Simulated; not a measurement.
**CH₈N₂SSi: inputs that go wrong**

Aim: try 3 inputs for CH₈N₂SSi as typed, read how each ends, and find what has to change.

Computed with an electronic-structure code, Gaussian basis. Level: the settings change from run to run.

## (1) The relaxed structure

The geometry comes from an earlier relaxation with PBE0-D4 in a triple-zeta def2 set; it is a stationary point, not always the lowest conformer.

SMILES `NC(S)N[SiH3]`, 13 atoms, charge 0, spin multiplicity 1.

Atoms are counted from 1 here; the program's logs count them from 0.

Bond lengths: N1–C2 1.440 Å, N1–H6 1.011 Å, N1–H7 1.014 Å, C2–S3 1.850 Å, C2–N4 1.423 Å, C2–H8 1.101 Å, S3–H9 1.344 Å, N4–Si5 1.728 Å, N4–H10 1.011 Å, Si5–H11 1.486 Å, Si5–H12 1.489 Å, Si5–H13 1.485 Å. Angles: C2–N1–H6 111.1°, C2–N1–H7 109.9°, H6–N1–H7 109.6°, N1–C2–S3 108.3°, N1–C2–N4 108.4°, N1–C2–H8 114.9°, S3–C2–N4 116.4°, S3–C2–H8 101.3°, N4–C2–H8 107.7°, C2–S3–H9 94.9°, C2–N4–Si5 123.5°, C2–N4–H10 111.2°, Si5–N4–H10 118.6°, N4–Si5–H11 107.4°, N4–Si5–H12 115.3°, N4–Si5–H13 106.7°, H11–Si5–H12 108.0°, H11–Si5–H13 111.0° and more.

## (2) Attempt 1

Contents of in.yaml:

```yaml
crystal:
  periodic: [false, false, false]
  atoms:
    - {symbol: N, position_ang: [-0.574081, 1.866341, 0.441128]}
    - {symbol: C, position_ang: [-0.631246, 0.450944, 0.180315]}
    - {symbol: S, position_ang: [-1.366833, -0.381667, 1.659728]}
    - {symbol: N, position_ang: [0.665052, 0.014449, -0.212961]}
    - {symbol: Si, position_ang: [0.967540, -1.497782, -0.993381]}
    - {symbol: H, position_ang: [-1.466688, 2.212238, 0.766375]}
    - {symbol: H, position_ang: [-0.304032, 2.362409, -0.400695]}
    - {symbol: H, position_ang: [-1.338959, 0.153780, -0.609014]}
    - {symbol: H, position_ang: [-0.496395, 0.150614, 2.534200]}
    - {symbol: H, position_ang: [1.379909, 0.400497, 0.389387]}
    - {symbol: H, position_ang: [0.015353, -1.608743, -2.129294]}
    - {symbol: H, position_ang: [0.800421, -2.702065, -0.133448]}
    - {symbol: H, position_ang: [2.370359, -1.455716, -1.477640]}
basis:
  gaussian: {orbitals: cc-pVTZ-DK}
hamiltonian: {xc: {name: HF}}
correlation: {method: mp2, frozen_orbitals: {N: 0}}
output: {forces: true}
```

Command:

```sh
$ dft run in.yaml --threads 4 --pin off --events-out ev --progress --plain --max-ram 10444MiB
```

The program printed:

```text
Functional definition: HF
  name "HF"
  cite "Fock, Z. Phys. 61, 126 (1930) doi:10.1007/BF01340294"
  parent pbe
  exchange = exact_x
  correlation = 0
Error: "frozen_orbitals" has no count for C
```

Wall time 0.05 s (4 threads of Arm Neoverse V1, shared host).

What is wrong: Refused before any calculation. Frozen orbitals are typed for one element alone, and the program wants a count for each. To mend it, leave frozen_orbitals out, or give every element a count that its core really has.

## (3) Attempt 2

Contents of in.yaml:

```yaml
crystal:
  periodic: [false, false, false]
  atoms:
    - {symbol: N, position_ang: [-0.574081, 1.866341, 0.441128]}
    - {symbol: C, position_ang: [-0.631246, 0.450944, 0.180315]}
    - {symbol: S, position_ang: [-1.366833, -0.381667, 1.659728]}
    - {symbol: N, position_ang: [0.665052, 0.014449, -0.212961]}
    - {symbol: Si, position_ang: [0.967540, -1.497782, -0.993381]}
    - {symbol: H, position_ang: [-1.466688, 2.212238, 0.766375]}
    - {symbol: H, position_ang: [-0.304032, 2.362409, -0.400695]}
    - {symbol: H, position_ang: [-1.338959, 0.153780, -0.609014]}
    - {symbol: H, position_ang: [-0.496395, 0.150614, 2.534200]}
    - {symbol: H, position_ang: [1.379909, 0.400497, 0.389387]}
    - {symbol: H, position_ang: [0.015353, -1.608743, -2.129294]}
    - {symbol: H, position_ang: [0.800421, -2.702065, -0.133448]}
    - {symbol: H, position_ang: [2.370359, -1.455716, -1.477640]}
basis:
  gaussian: {orbitals: def2-SVPD}
hamiltonian: {xc: {name: BHLYP}, dispersion: d4}
outputs: {forces: true}
output: {forces: true}
```

The command is unchanged.

The program printed:

```text
Error: YAML parse error: error: line 20 column 1: unknown field `outputs`, expected one of crystal, accuracy, basis, kpoints, hamiltonian, magnetization, projection, total_charge, correlation, batch, efield, external_charges, scf, relax, neb, saddle, md, ramp, phonons, dielectric, real_time, elastic, magnetic_configurations, gw, evaluate, workflow, output, checkpoint, execution
  --> <input>:20:1
   |
18 |   gaussian: {orbitals: def2-SVPD}
19 | hamiltonian: {xc: {name: BHLYP}, dispersion: d4}
20 | outputs: {forces: true}
   | ^ unknown field `outputs`, expected one of crystal, accuracy, basis, kpoints, hamiltonian, magnetization, projection, total_charge, correlation, batch, efield, external_charges, scf, relax, neb, saddle, md, ramp, phonons, dielectric, real_time, elastic, magnetic_configurations, gw, evaluate, workflow, output, checkpoint, execution
21 | output: {forces: true}
   |
```

Wall time 0.05 s (4 threads of Arm Neoverse V1, shared host).

What is wrong: Refused before any calculation. The input holds a key that doesn't belong there. 

## (4) Attempt 3

Contents of in.yaml:

```yaml
crystal:
  periodic: [false, false, false]
  atoms:
    - {symbol: N, position_ang: [-1.084856, 3.526875, 0.833611]}
    - {symbol: C, position_ang: [-1.192883, 0.852162, 0.340746]}
    - {symbol: S, position_ang: [-2.582942, -0.721246, 3.136432]}
    - {symbol: N, position_ang: [1.256767, 0.027304, -0.402438]}
    - {symbol: Si, position_ang: [1.828387, -2.830398, -1.877218]}
    - {symbol: H, position_ang: [-2.771640, 4.180526, 1.448240]}
    - {symbol: H, position_ang: [-0.574537, 4.464309, -0.757205]}
    - {symbol: H, position_ang: [-2.530267, 0.290603, -1.150871]}
    - {symbol: H, position_ang: [-0.938051, 0.284620, 4.788945]}
    - {symbol: H, position_ang: [2.607651, 0.756830, 0.735835]}
    - {symbol: H, position_ang: [0.029013, -3.040086, -4.023784]}
    - {symbol: H, position_ang: [1.512576, -5.106165, -0.252180]}
    - {symbol: H, position_ang: [4.479330, -2.750906, -2.792336]}
basis:
  gaussian: {orbitals: STO-3G}
hamiltonian: {xc: {name: r2SCANh}, dispersion: d3bj}
```

The command is unchanged.

The program printed (excerpt; [...] marks lines left out):

```text
Warning: the engine holds no damping parameters fitted to this dispersion correction and functional, so the run takes those fitted to r2scanh beside the three-body term, which d3bj leaves out (hamiltonian.dispersion, under Limitations)
Functional definition: r2SCANh
  name "r2SCANh"
  cite "Bursch, Neugebauer, Ehlert & Grimme, J. Chem. Phys. 156, 134105 (2022) doi:10.1063/5.0086040"
  cite "Furness, Kaplan, Ning, Perdew & Sun, J. Phys. Chem. Lett. 11, 8208 (2020) doi:10.1021/acs.jpclett.0c02405"
  cite "Furness, Kaplan, Ning, Perdew & Sun, J. Phys. Chem. Lett. 11, 9248 (2020) doi:10.1021/acs.jpclett.0c03077"
  parent r2scan
[...]
470 factors; integrals over basis functions are off by at most 4.8e-5 eV
[...]
mean field -22535.56492395 eV, -828.1667358005 hartree, gradient 4.5e-6 eV, S^2 0.000000; 17 other end points of the search recorded, 0 dependent functions left out
reference -22535.56493733 eV, -828.1667362925 hartree; 29, 29 occupied and 12, 12 virtual orbitals, 470 factors
Total energy: -22535.64827475 eV, -828.1697988859 hartree
```

Wall time 12 s (4 threads of Arm Neoverse V1, shared host).

What is wrong: It ended without an error, which proves nothing about the input. The coordinates are in bohr but typed as ångström. The shortest distance is 1.91 Å (N1–H6), against 1.01 Å in the relaxed molecule. Its energy is no property of the relaxed molecule. Fix: take the coordinates from the file in ångström.

## (5) How the tries ended

```
attempt            level      ended                                                                                    cause    time
      1   MP2/cc-pVTZ-DK    refused  frozen orbitals are typed for one element alone, and the program wants a count for each  0.05 s
      2  BHLYP/def2-SVPD    refused                                          the input holds a key that doesn't belong there  0.05 s
      3   r2SCANh/STO-3G  converged                                        the coordinates are in bohr but typed as ångström    12 s
```

2 refused, 1 converged. A refusal costs next to no computing time. The dangerous case is the input that converges on a wrong geometry, charge, spin, basis or grid: often only a look at the input shows it.
